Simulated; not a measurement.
# SnO2: C on a O site, part 2 of 4

What does C on a O site do to the electrons of SnO2 (I4/m host)? The defect is relaxed in a supercell and its densities are compared with the perfect crystal's.

DFT PBE, scalar-relativistic, plane waves, PAW.

### Step 3. Relaxing the defect cell

Atoms within 3.2 Å of the site are nudged at random by about 0.03 Å, and the nearest get small starting moments, so that symmetry and spin can break.

The input, input.yaml:

```yaml
crystal:
  lattice:
    - [-5.37331, 5.37331, 1.616233]
    - [-5.37331, -5.37331, 1.616233]
    - [0.0, 0.0, 9.697398]
  atoms:
    - { symbol: Sn, position: [0.182143, 0.479991, 0.056311] }
    - { symbol: Sn, position: [0.182144, 0.479991, 0.389644] }
    - { symbol: Sn, position: [0.182145, 0.479991, 0.722977] }
    - { symbol: Sn, position: [0.47999, 0.817856, 0.117026] }
    - { symbol: Sn, position: [0.479991, 0.817856, 0.450359] }
    - { symbol: Sn, position: [0.479992, 0.817856, 0.783692] }
    - { symbol: Sn, position: [0.5264600453, 0.1766249348, 0.2195043548], spin: 0.5 }
    - { symbol: Sn, position: [0.520009, 0.182144, 0.549641] }
    - { symbol: Sn, position: [0.52001, 0.182144, 0.882974] }
    - { symbol: Sn, position: [0.8120949248, 0.5236941611, 0.2753098595], spin: 0.5 }
    - { symbol: Sn, position: [0.817856, 0.520009, 0.610356] }
    - { symbol: Sn, position: [0.8133476676, 0.5217060356, 0.9454385353], spin: 0.5 }
    - { symbol: C, position: [0.70937128, 0.3898916665, 0.1523333171], spin: 0.5 }
    - { symbol: O, position: [0.704004, 0.381916, 0.48568] }
    - { symbol: O, position: [0.704005, 0.381916, 0.819013] }
    - { symbol: O, position: [0.3865616527, 0.298524641, 0.0533693875] }
    - { symbol: O, position: [0.3780603653, 0.2943963846, 0.387999145] }
    - { symbol: O, position: [0.381916, 0.295995, 0.720348] }
    - { symbol: O, position: [0.6173241228, 0.7076632862, 0.2785318716] }
    - { symbol: O, position: [0.618085, 0.704005, 0.612985] }
    - { symbol: O, position: [0.615412079, 0.7054224315, 0.9429969798] }
    - { symbol: O, position: [0.295995, 0.618084, 0.180987] }
    - { symbol: O, position: [0.295996, 0.618084, 0.51432] }
    - { symbol: O, position: [0.295994, 0.618084, 0.847654] }
    - { symbol: O, position: [0.0471608391, 0.3582806404, 0.2637600102] }
    - { symbol: O, position: [0.050673, 0.36053, 0.598133] }
    - { symbol: O, position: [0.0536985326, 0.3634673325, 0.9307242911] }
    - { symbol: O, position: [0.360532, 0.949327, 0.28169] }
    - { symbol: O, position: [0.36053, 0.949327, 0.615024] }
    - { symbol: O, position: [0.360531, 0.949327, 0.948357] }
    - { symbol: O, position: [0.9484605721, 0.629403657, 0.0728963791] }
    - { symbol: O, position: [0.949327, 0.63947, 0.401867] }
    - { symbol: O, position: [0.949328, 0.63947, 0.7352] }
    - { symbol: O, position: [0.6369221248, 0.0568911772, 0.0533455638] }
    - { symbol: O, position: [0.6395120835, 0.0461666452, 0.3871983459] }
    - { symbol: O, position: [0.639471, 0.050673, 0.718309] }
magnetization:
  spin_polarized: true
basis:
  ecutwfc: 420
  fft_grid_basis: typed
kpoints:
  mp_grid: { grid: [2, 2, 1] }
hamiltonian:
  xc: pbe
  pseudopotentials: { kind: paw }
scf:
  occupations: { method: gaussian, width: 0.05 }
output:
  forces: true
  stress: false
  eigenvalues: false
  bader: false
  write_density: false
  volumetric_format: npy
  populations: true
relax:
  adjacent_minimum: "off"
  max_steps: 30
  f_tol: 0.05
```

The run is started by

```sh
dft run input.yaml --threads 4 --pin off --max-ram 10240MiB --backend cpu --events-out ev --progress --plain --runs-dir out
```

What it wrote:

```text
settings of this run that can trade accuracy for cost: output.eigenvalues: false. Do not mix this run's numbers with those of runs without the same settings; the input reference describes each key
Warning: RAYON_NUM_THREADS=4 ignored (pool sized by the plan → 4); use --threads N
Engine: dft, x86_64-unknown-linux-gnu
Pseudopotentials: kind: paw
Pseudopotential: Sn, paw, valence charge 14, recommended cutoff 420 eV (normal), Sn.paw
Pseudopotential: C, paw, valence charge 4, recommended cutoff 420 eV (normal), C.paw
Pseudopotential: O, paw, valence charge 6, recommended cutoff 420 eV (normal), O.paw
Functional definition: PBE
  parameter kappa = 0.804
  parameter beta = 0.06672455060314922
  exchange = pbe_x(kappa = kappa, mu = beta*pi^2/3)
  correlation = pbe_c(beta = beta)
Crystal: 36 atoms, lattice volume = 559.975 Å³
Basis set: ecut = 420 eV, 10947 PW (Γ), exchange–correlation on 108×108×144 points (8 copies of the dense FFT grid, shifted against one another)
Bands: 192, of which v1, the nominal top of the filled ones, is band 155 counted from 1 (154 counted from 0)
Symmetry: 1 space group operations
Space group: P1 (ITA 1), of the structure as read, at distance tolerance 8.2e-5 Å
Magnetic group: BNS 1.1 (UNI 1), of the structure as read, at distance tolerance 8.2e-5 Å
k-points: 4
Non-local potential: Sn, projectors of the file, l = 0: 2, l = 1: 2, l = 2: 2, l = 3: 2
Non-local potential: C, projectors of the file, l = 0: 2, l = 1: 2, l = 2: 1
Non-local potential: O, projectors of the file, l = 0: 2, l = 1: 2, l = 2: 1
PAW form: soft (Blöchl's): semilocal exchange-correlation on the pseudo side does not see the compensation charge
PAW one-centre angular grid: Sn, 590 points (default); XC on 64 Gauss nodes
PAW one-centre angular grid: C, 110 points (default); XC on 64 Gauss nodes
PAW one-centre angular grid: O, 110 points (default); XC on 64 Gauss nodes
Initial density: superposition of atomic densities (chi_scale 0.1, normalization cell, long waves kept (reshape's long-wave potential 0.37 eV rms))
Starting moments: Σ|m| = 2 μB on 4 of 36 sites
Initial wavefunctions: pseudopotential atomic-orbital guess
Functional: x = pbe(κ = 0.804, μ = 0.2195149727645171), c = pbe(β = 0.06672455060314922)
SCF iter   1: F=—  HF=-85590.034107 eV  |F-HF|=—  |Δ(HF+E_count)|=         —  Δρ=4.12e-2 (↑3.70e-2 ↓4.12e-2)  dr2=3.76e1  dr2_m=5.73e-1  M=0.686 μB ∫|m|=0.888 μB  β_m=0.30  ethr=3.10e-3  ⟨swp⟩=5.0  Hψ=5693  notcnv=0  defer=139
preconditioner: auto → none  [metal: Δε(μ)=0.015 eV  Ē_g=19.312 eV  σ=0.050 eV  W_gap=0.17  n_scr=140 (ndim 8)  ℏωp=27.6 eV  f_vac=0.179  D(μ)=23.68/eV (n_scr^D=198)  sad-step TF]
SCF iter   2: F=—  HF=-85586.151813 eV  |F-HF|=—  |Δ(HF+E_count)|=    3.88e0  Δρ=2.94e-2 (↑2.50e-2 ↓2.94e-2)  dr2=1.21e1  dr2_m=2.92e-1  M=0.000 μB ∫|m|=0.387 μB  β_m=0.30  ethr=3.10e-3  ⟨swp⟩=2.0  Hψ=2404  notcnv=0  defer=236
preconditioner: auto → Resta (q_TF=auto, 2.472 Å⁻¹)  ε∞=3.1  [insulator: Δε(μ)=0.286 eV  Ē_g=19.207 eV  σ=0.050 eV  W_gap=1.00  n_scr=140 (ndim 8)  ℏωp=27.6 eV  f_vac=0.181  D(μ)=0.00/eV (n_scr^D=0)  ε∞_Penn≈3.1]
spin=Collinear: Resta preconditioning applied to the charge; magnetization (m = ρ↑ − ρ↓) channel mixes plain (no charge-response kernel on spin).
SCF iter   3: F=—  HF=-85584.028824 eV  |F-HF|=—  |Δ(HF+E_count)|=    2.12e0  Δρ=1.74e-2 (↑1.67e-2 ↓1.74e-2)  dr2=9.34e0  dr2_m=1.84e-1  M=0.541 μB ∫|m|=0.831 μB  β_m=0.30  ethr=3.10e-3  ⟨swp⟩=2.6  Hψ=2225  notcnv=0  defer=236
SCF iter   4: F=—  HF=-85583.017369 eV  |F-HF|=—  |Δ(HF+E_count)|=    1.01e0  Δρ=8.44e-3 (↑8.44e-3 ↓7.90e-3)  dr2=9.57e-1  dr2_m=9.39e-2  M=0.009 μB ∫|m|=0.346 μB  β_m=0.30  ethr=3.01e-3  ⟨swp⟩=2.1  Hψ=1823  notcnv=0  defer=240
SCF iter   5: F=—  HF=-85582.900759 eV  |F-HF|=—  |Δ(HF+E_count)|=   1.17e-1  Δρ=4.87e-3 (↑4.87e-3 ↓3.46e-3)  dr2=1.87e-1  dr2_m=5.08e-2  M=0.007 μB ∫|m|=0.304 μB  β_m=0.30  ethr=3.09e-4  ⟨swp⟩=3.1  Hψ=1946  notcnv=0  defer=240
SCF iter   6: F=—  HF=-85582.927526 eV  |F-HF|=—  |Δ(HF+E_count)|=   2.68e-2  Δρ=3.41e-3 (↑3.41e-3 ↓2.42e-3)  dr2=7.31e-2  dr2_m=2.80e-2  M=0.004 μB ∫|m|=0.310 μB  β_m=0.30  ethr=6.04e-5  ⟨swp⟩=2.0  Hψ=1901  notcnv=0  defer=240
SCF iter   7: F=—  HF=-85582.954576 eV  |F-HF|=—  |Δ(HF+E_count)|=   2.71e-2  Δρ=1.99e-3 (↑1.76e-3 ↓1.99e-3)  dr2=1.15e-2  dr2_m=1.61e-2  M=0.003 μB ∫|m|=0.333 μB  β_m=0.30  ethr=2.36e-5  ⟨swp⟩=2.0  Hψ=2168  notcnv=0  defer=240
SCF iter   8: F=—  HF=-85582.962133 eV  |F-HF|=—  |Δ(HF+E_count)|=   7.56e-3  Δρ=1.58e-3 (↑1.36e-3 ↓1.58e-3)  dr2=3.79e-3  dr2_m=1.05e-2  M=0.001 μB ∫|m|=0.357 μB  β_m=0.30  ethr=3.70e-6  ⟨swp⟩=2.0  Hψ=2226  notcnv=0  defer=240
Mixer restart at iter 8: flushing history
spin-set hold released at iteration 8 (site moments contracting): the magnetisation degrees of freedom join the quasi-Newton model from the next iteration; the mixer history was flushed
SCF iter   9: F=—  HF=-85582.966827 eV  |F-HF|=—  |Δ(HF+E_count)|=   4.69e-3  Δρ=1.30e-3 (↑1.18e-3 ↓1.30e-3)  dr2=2.19e-3  dr2_m=7.56e-3  M=0.000 μB ∫|m|=0.385 μB  β_m=0.62  ethr=1.22e-6  ⟨swp⟩=2.0  Hψ=1873  notcnv=0  defer=240
SCF iter  10: F=—  HF=-85582.984743 eV  |F-HF|=—  |Δ(HF+E_count)|=   1.79e-2  Δρ=1.36e-3 (↑1.36e-3 ↓1.01e-3)  dr2=7.93e-3  dr2_m=5.86e-3  M=0.000 μB ∫|m|=0.585 μB  β_m=0.82  ethr=7.06e-7  ⟨swp⟩=3.0  Hψ=3047  notcnv=0  defer=240
SCF iter  11: F=—  HF=-85582.997288 eV  |F-HF|=—  |Δ(HF+E_count)|=   1.25e-2  Δρ=1.05e-3 (↑7.39e-4 ↓1.05e-3)  dr2=4.48e-3  dr2_m=2.90e-3  M=0.000 μB ∫|m|=0.711 μB  β_m=0.91  ethr=7.06e-7  ⟨swp⟩=3.0  Hψ=3126  notcnv=0  defer=240
SCF iter  12: F=—  HF=-85583.006179 eV  |F-HF|=—  |Δ(HF+E_count)|=   8.89e-3  Δρ=1.40e-3 (↑1.40e-3 ↓6.80e-4)  dr2=1.45e-2  dr2_m=2.97e-3  M=0.000 μB ∫|m|=0.847 μB  β_m=0.31  ethr=7.06e-7  ⟨swp⟩=3.0  Hψ=3130  notcnv=0  defer=240
SCF iter  13: F=—  HF=-85583.008803 eV  |F-HF|=—  |Δ(HF+E_count)|=   2.62e-3  Δρ=4.06e-4 (↑4.06e-4 ↓1.70e-4)  dr2=6.90e-4  dr2_m=2.96e-4  M=0.000 μB ∫|m|=0.918 μB  β_m=0.66  ethr=7.06e-7  ⟨swp⟩=3.0  Hψ=3169  notcnv=0  defer=241
SCF iter  14: F=—  HF=-85583.009187 eV  |F-HF|=—  |Δ(HF+E_count)|=   3.85e-4  Δρ=1.60e-4 (↑1.52e-4 ↓1.60e-4)  dr2=3.82e-4  dr2_m=3.17e-5  M=0.000 μB ∫|m|=0.958 μB  β_m=0.60  ethr=2.23e-7  ⟨swp⟩=3.0  Hψ=3093  notcnv=0  defer=241
SCF iter  15: F=—  HF=-85583.009170 eV  |F-HF|=—  |Δ(HF+E_count)|=   1.74e-5  Δρ=1.06e-4 (↑1.06e-4 ↓4.25e-5)  dr2=5.94e-5  dr2_m=2.08e-5  M=0.000 μB ∫|m|=0.942 μB  β_m=0.67  ethr=2.02e-8  ⟨swp⟩=3.0  Hψ=5318  notcnv=0
SCF iter  16: F=—  HF=-85583.009194 eV  |F-HF|=—  |Δ(HF+E_count)|=   2.40e-5  Δρ=5.14e-5 (↑5.14e-5 ↓3.55e-5)  dr2=1.18e-5  dr2_m=7.34e-6  M=0.000 μB ∫|m|=0.944 μB  β_m=0.80  ethr=1.92e-8  ⟨swp⟩=4.0  Hψ=3778  notcnv=0
SCF iter  17: F=—  HF=-85583.009208 eV  |F-HF|=—  |Δ(HF+E_count)|=   1.46e-5  Δρ=3.30e-5 (↑3.30e-5 ↓2.52e-5)  dr2=6.13e-6  dr2_m=3.04e-6  M=0.000 μB ∫|m|=0.947 μB  β_m=0.90  ethr=3.79e-9  ⟨swp⟩=3.5  Hψ=3672  notcnv=0
SCF iter  18: F=—  HF=-85583.009218 eV  |F-HF|=—  |Δ(HF+E_count)|=   9.58e-6  Δρ=2.01e-5 (↑1.81e-5 ↓2.01e-5)  dr2=2.08e-6  dr2_m=1.35e-6  M=0.000 μB ∫|m|=0.948 μB  β_m=0.95  ethr=1.98e-9  ⟨swp⟩=3.8  Hψ=3460  notcnv=0
SCF iter  19: F=—  HF=-85583.009224 eV  |F-HF|=—  |Δ(HF+E_count)|=   6.08e-6  Δρ=2.03e-5 (↑2.03e-5 ↓1.44e-5)  dr2=3.57e-6  dr2_m=7.52e-7  M=0.000 μB ∫|m|=0.948 μB  β_m=0.92  ethr=6.70e-10  ⟨swp⟩=3.1  Hψ=3385  notcnv=0
SCF iter  20: F=—  HF=-85583.009227 eV  |F-HF|=—  |Δ(HF+E_count)|=   2.97e-6  Δρ=1.48e-5 (↑1.48e-5 ↓1.14e-5)  dr2=2.46e-6  dr2_m=3.41e-7  M=0.000 μB ∫|m|=0.948 μB  β_m=0.84  ethr=6.70e-10  ⟨swp⟩=3.0  Hψ=3384  notcnv=0
SCF iter  21: F=-85583.009227 eV  HF=-85583.009228 eV  |F-HF|=8.40e-7  |Δ(HF+E_count)|=   9.70e-7  Δρ=7.29e-6 (↑7.29e-6 ↓6.78e-6)  dr2=9.89e-7  dr2_m=2.97e-8  M=0.000 μB ∫|m|=0.948 μB  ethr=6.70e-10  ⟨swp⟩=3.0  Hψ=3380  notcnv=0
SCF 1 converged in 21 iterations: F = -85583.009227 eV  dr2 = 9.89e-7
relax step   1: F+E_penalty+E_count = -85583.00922725 eV  Δ(F+E_penalty+E_count) = +0.000e0 eV  max|allowed force component| = 2.943e0 eV/Å  Δτ_max = 0.0000 Å  (21 SCF iters, dr2 threshold 6.25e-5 eV, accepted)
[... 66 lines left out ...]
relax step   2: F+E_penalty+E_count = -85583.49911800 eV  Δ(F+E_penalty+E_count) = -4.899e-1 eV  max|allowed force component| = 4.936e-1 eV/Å  Δτ_max = 0.1011 Å  (35 SCF iters, dr2 threshold 1.00e-4 eV, accepted)
[... 45 lines left out ...]
relax step   4: F+E_penalty+E_count = -85583.62113678 eV  Δ(F+E_penalty+E_count) = -1.248e-2 eV  max|allowed force component| = 2.183e-1 eV/Å  Δτ_max = 0.0668 Å  (14 SCF iters, dr2 threshold 5.12e-6 eV, accepted)
[... 35 lines left out ...]
relax step   6: F+E_penalty+E_count = -85583.62989405 eV  Δ(F+E_penalty+E_count) = -4.199e-3 eV  max|allowed force component| = 5.772e-2 eV/Å  Δτ_max = 0.0216 Å  (9 SCF iters, dr2 threshold 5.92e-6 eV, accepted)
[... 20 lines left out ...]
relax step   7: F+E_penalty+E_count = -85583.63017733 eV  Δ(F+E_penalty+E_count) = -2.833e-4 eV  max|allowed force component| = 9.145e-3 eV/Å  Δτ_max = 0.0086 Å  (12 SCF iters, accepted)
SCF converged after 12 iterations
Magnetization: 0.0000 μB (155.0000 up, 155.0000 down)
Absolute magnetization: 0.8829 μB (∫|ρ↑−ρ↓|, with the PAW one-centre terms)
Spin contamination: 0.3770 ħ² per cell (⟨S²⟩ above its minimum at these occupations)
Per-site moments (μB) at R_I (Å): [(-6.5851210449877585e-6, 0.8459108135717194), (-0.00027752901995284324, 0.8430962674126782), (0.0003219990343148906, 0.847166903434692), (0.00019551009447270066, 0.8471444742302742), (0.00018623622523735342, 0.8474902571233308), (-0.0003907129732897912, 0.8486592838607353), (1.306578323753837e-5, 0.8594837335404392), (4.582216627159391e-5, 0.8503776416292268), (-2.8480883140698455e-5, 0.8494620500207514), (-0.0002715957262936583, 0.8545658376862016), (8.301788193407234e-6, 0.8501453457336604), (0.00013800165248050965, 0.8533816008518174), (0.002251685174662587, 0.8818496553913548), (-0.003872833827193158, 0.8503776416292268), (0.0033246087467799393, 0.8494620500207514), (-0.015179681345586511, 0.8459108135717194), (0.013185257663820992, 0.8430962674126782), (0.0011130043872150503, 0.847166903434692), (0.03298459289435228, 0.8548285739423549), (-0.0006167856690878837, 0.8501453457336604), (-0.033404682638819044, 0.8533816008518174), (-0.0010575122900394415, 0.8471444742302742), (-9.057156741255414e-5, 0.8474902571233308), (0.0013824983427248255, 0.8486592838607353), (-0.022181936310506297, 0.8649387987549958), (0.00047522291489452247, 0.8650237816866441), (0.02154260371721052, 0.8644878505903097), (0.005083812057417198, 0.8594837335404392), (-0.0015779078169417691, 0.8617686422619222), (-0.004987479112640297, 0.8650530512674672), (-9.536891055290755e-5, 0.8631668608897982), (0.00022405162780416406, 0.8545658376862016), (-0.0003090737352107516, 0.8539846189006532), (0.011787848180464449, 0.8653204285754836), (-0.010826734395343415, 0.8650325494241967), (-0.0008216496609146054, 0.8655842410105452)]
Free energy (F): -85583.630177 eV
Harris-Foulkes:  -85583.630177 eV  (|F-HF|=1.53e-9)
Internal energy: -85583.630177 eV  (E = F + TS)
E sigma→0 (E₀):  -85583.630177 eV
Fermi energy:    5.965723 eV
--- Per-component energies (eV) ---
  E_band       = -1879.175786
  E_kinetic    = 6377.263823
  E_local      = -30748.713587  (includes V_loc(G=0)·N_el)
  E_nonlocal   = 780.292926
  E_hartree    = 15169.553688
  E_xc         = -6297.479073
  E_vxc        = -3338.845441  (∫ρ·V_xc dr)
  E_paw        = -53498.681560  (= ΣΔE_a)
  E_vpaw       = -5288.336798  (= ΣTr[D̂ρ^β])
  E_aug_tail   = 0.055847  (compensation charges beyond the density's cutoff)
  E_ewald      = -17365.922241
  E_smearing   = -0.000000  (= −TS)
  E_closure    = -0.000000  (closes the sum)
  Σ components = -85583.630177   (vs F -85583.630177, Δ=0.00e0)
--- Forces (eV/Å), atoms counted from 1 ---
  atom   1  Sn     0.00155909    -0.00730348    -0.00371821
  atom   2  Sn     0.00148440    -0.00281110     0.00238455
  atom   3  Sn     0.00136604     0.00103564     0.00139513
  atom   4  Sn    -0.00144861     0.00076145    -0.00116523
  atom   5  Sn     0.00175296     0.00157131     0.00398294
  atom   6  Sn     0.00170719    -0.00080444    -0.00169770
  atom   7  Sn    -0.00052465    -0.00112610     0.00399262
  atom   8  Sn    -0.00021176    -0.00009560     0.00046807
  atom   9  Sn    -0.00067583     0.00032590    -0.00326771
  atom  10  Sn     0.00308930     0.00494927     0.00444246
  atom  11  Sn    -0.00007063     0.00022964     0.00072561
  atom  12  Sn    -0.00008726     0.00475468    -0.00838754
  atom  13  C     -0.00914478     0.00157731     0.00344330
  atom  14  O     -0.00132546     0.00096273    -0.00098535
  atom  15  O      0.00102742     0.00149545     0.00435837
  atom  16  O      0.00506680     0.00538052     0.00480393
  atom  17  O      0.00171270     0.00453067    -0.00621287
  atom  18  O     -0.00007611     0.00022733    -0.00043153
  atom  19  O     -0.00142678    -0.00379095     0.00076283
  atom  20  O     -0.00084078    -0.00022663    -0.00037962
  atom  21  O     -0.00156051    -0.00219403    -0.00330855
  atom  22  O     -0.00006302    -0.00179712     0.00171820
  atom  23  O     -0.00161713    -0.00081573    -0.00200175
  atom  24  O      0.00085684    -0.00007109     0.00062055
  atom  25  O     -0.00040590    -0.00349456    -0.00012095
  atom  26  O     -0.00291823     0.00177373    -0.00029626
  atom  27  O     -0.00198321     0.00051249    -0.00181666
  atom  28  O      0.00559189    -0.00017288    -0.00069302
  atom  29  O     -0.00107392     0.00212716     0.00004808
  atom  30  O      0.00126181     0.00152134     0.00127833
  atom  31  O      0.00487274    -0.00330211     0.00348334
  atom  32  O      0.00078507    -0.00147912    -0.00261153
  atom  33  O      0.00001781     0.00053747     0.00063797
  atom  34  O     -0.00192407    -0.00148922     0.00039668
  atom  35  O     -0.00305401    -0.00297845    -0.00151098
  atom  36  O     -0.00171431    -0.00031012    -0.00033657
  max |Σ_I F_I| component: 1.14e-5 eV/Å
--- Relaxed structure (7 steps of the walk, 7 accepted, 0 SCFs on fresh bases) ---
  F+E_penalty+E_count = -85583.63017733 eV   max|allowed force component| = 9.145e-3 eV/Å
  atoms:
    - { symbol: Sn, position: [0.1849045220058387, 0.4866574792115229, 0.054044953426907835] }
    - { symbol: Sn, position: [0.18342165797288676, 0.48216849016859575, 0.3904598317851337] }
    - { symbol: Sn, position: [0.1848571390174183, 0.48177564382922156, 0.722059034131167] }
    - { symbol: Sn, position: [0.4817790301298132, 0.8178593838711283, 0.11581438331334387] }
    - { symbol: Sn, position: [0.48289921980710515, 0.8153205223124218, 0.45204456463784665] }
    - { symbol: Sn, position: [0.48292033582142785, 0.8180575499319569, 0.7828542808545583] }
    - { symbol: Sn, position: [0.502041618223518, 0.17642722857580329, 0.22057504771630534] }
    - { symbol: Sn, position: [0.5190164308566693, 0.18333192444023527, 0.5500668547524992] }
    - { symbol: Sn, position: [0.517269144922406, 0.18433299715975576, 0.8828261431278773] }
    - { symbol: Sn, position: [0.8217210154794726, 0.5244631782064467, 0.2777561687057435] }
    - { symbol: Sn, position: [0.8159472512540935, 0.5155338279842097, 0.6119690422081914] }
    - { symbol: Sn, position: [0.8218076208409542, 0.5235401035917167, 0.9402248203296281] }
    - { symbol: C, position: [0.6949233491284501, 0.38122551975930014, 0.15420821485550473] }
    - { symbol: O, position: [0.7020378146596029, 0.38357031012430465, 0.48795588686138514] }
    - { symbol: O, position: [0.7016868201695433, 0.3828871562963728, 0.8171961121151344] }
    - { symbol: O, position: [0.37317083047590177, 0.2933442799368901, 0.05217475236299693] }
    - { symbol: O, position: [0.3731894276418325, 0.2916016003340316, 0.3936084886005042] }
    - { symbol: O, position: [0.3811812184671088, 0.2960356055315589, 0.7200458169572046] }
    - { symbol: O, position: [0.6194557962609202, 0.7073558155684372, 0.2786574641507711] }
    - { symbol: O, position: [0.620258425081318, 0.7033182065591105, 0.6134031789327525] }
    - { symbol: O, position: [0.6190341519312755, 0.7051757582243164, 0.9461767121277965] }
    - { symbol: O, position: [0.30707420179007494, 0.6116875781554849, 0.18179021587286523] }
    - { symbol: O, position: [0.2992037608081953, 0.6169499228183493, 0.5142645529159078] }
    - { symbol: O, position: [0.30138736699110047, 0.6171996366252905, 0.8454615762649095] }
    - { symbol: O, position: [0.05473037801429795, 0.36622286338187016, 0.2629208456583856] }
    - { symbol: O, position: [0.05125880630511659, 0.36490131726272257, 0.5981421074218864] }
    - { symbol: O, position: [0.05353065876661753, 0.36556790932665506, 0.9301140610086034] }
    - { symbol: O, position: [0.35762046957397176, 0.9433512964018165, 0.2837377966103559] }
    - { symbol: O, position: [0.36396888153818185, 0.9473214803640018, 0.6154173684362264] }
    - { symbol: O, position: [0.3626738179402186, 0.9474413498934974, 0.94750317237784] }
    - { symbol: O, position: [0.9592520143694929, 0.6444774049517243, 0.06631205193891287] }
    - { symbol: O, position: [0.9501151778270083, 0.6379508598583636, 0.4035972066763894] }
    - { symbol: O, position: [0.9500085677505119, 0.6378065218372724, 0.7340823255273218] }
    - { symbol: O, position: [0.6317184125470519, 0.0501109838646801, 0.052521522492404896] }
    - { symbol: O, position: [0.6326016466957245, 0.049053845072611735, 0.3868736896657023] }
    - { symbol: O, position: [0.6363863085348805, 0.05215344216832485, 0.7190947958790374] }
--- Löwdin populations: 36 sites ---
  site symbol       q [e]    m [muB]
     0     Sn     12.2915     0.0003
     1     Sn     12.2863    -0.0006
     2     Sn     12.2845     0.0004
     3     Sn     12.2917     0.0001
     4     Sn     12.2885    -0.0000
     5     Sn     12.2878     0.0000
     6     Sn     12.3751    -0.0000
     7     Sn     12.2844     0.0002
     8     Sn     12.2844     0.0000
     9     Sn     12.3783    -0.0010
    10     Sn     12.2848     0.0000
    11     Sn     12.3763     0.0008
    12      C      4.5407     0.0042
    13      O      6.8038    -0.0042
    14      O      6.8044     0.0036
    15      O      6.7947    -0.0166
    16      O      6.7963     0.0144
    17      O      6.7992     0.0012
    18      O      6.7937     0.0360
    19      O      6.7999    -0.0007
    20      O      6.7935    -0.0364
    21      O      6.7979    -0.0012
    22      O      6.7986    -0.0001
    23      O      6.7998     0.0015
    24      O      6.7792    -0.0245
    25      O      6.7771     0.0005
    26      O      6.7772     0.0238
    27      O      6.7702     0.0058
    28      O      6.7780    -0.0018
    29      O      6.7767    -0.0057
    30      O      6.7882    -0.0001
    31      O      6.7692     0.0002
    32      O      6.7699    -0.0003
    33      O      6.7774     0.0124
    34      O      6.7776    -0.0113
    35      O      6.7761    -0.0009
  spilling = 0.005313 (of n_electrons = 310.000000)
settings of this run that can trade accuracy for cost: output.eigenvalues: false. Do not mix this run's numbers with those of runs without the same settings; the input reference describes each key
```

It took 2.4 min on 4 threads of Intel Xeon Platinum 8488C (Sapphire Rapids), shared host; peak memory 2.4 GiB.

```
step  energy from step 1 (eV)  largest force component (eV/Å)
   1                    0.000                           2.943
   2                   -0.490                           0.494
   3                   -0.599                           0.286
   4                   -0.612                           0.218
   5                   -0.616                           0.130
   6                   -0.621                           0.058
   7                   -0.621                           0.009
```

[end of part 2 of 4]
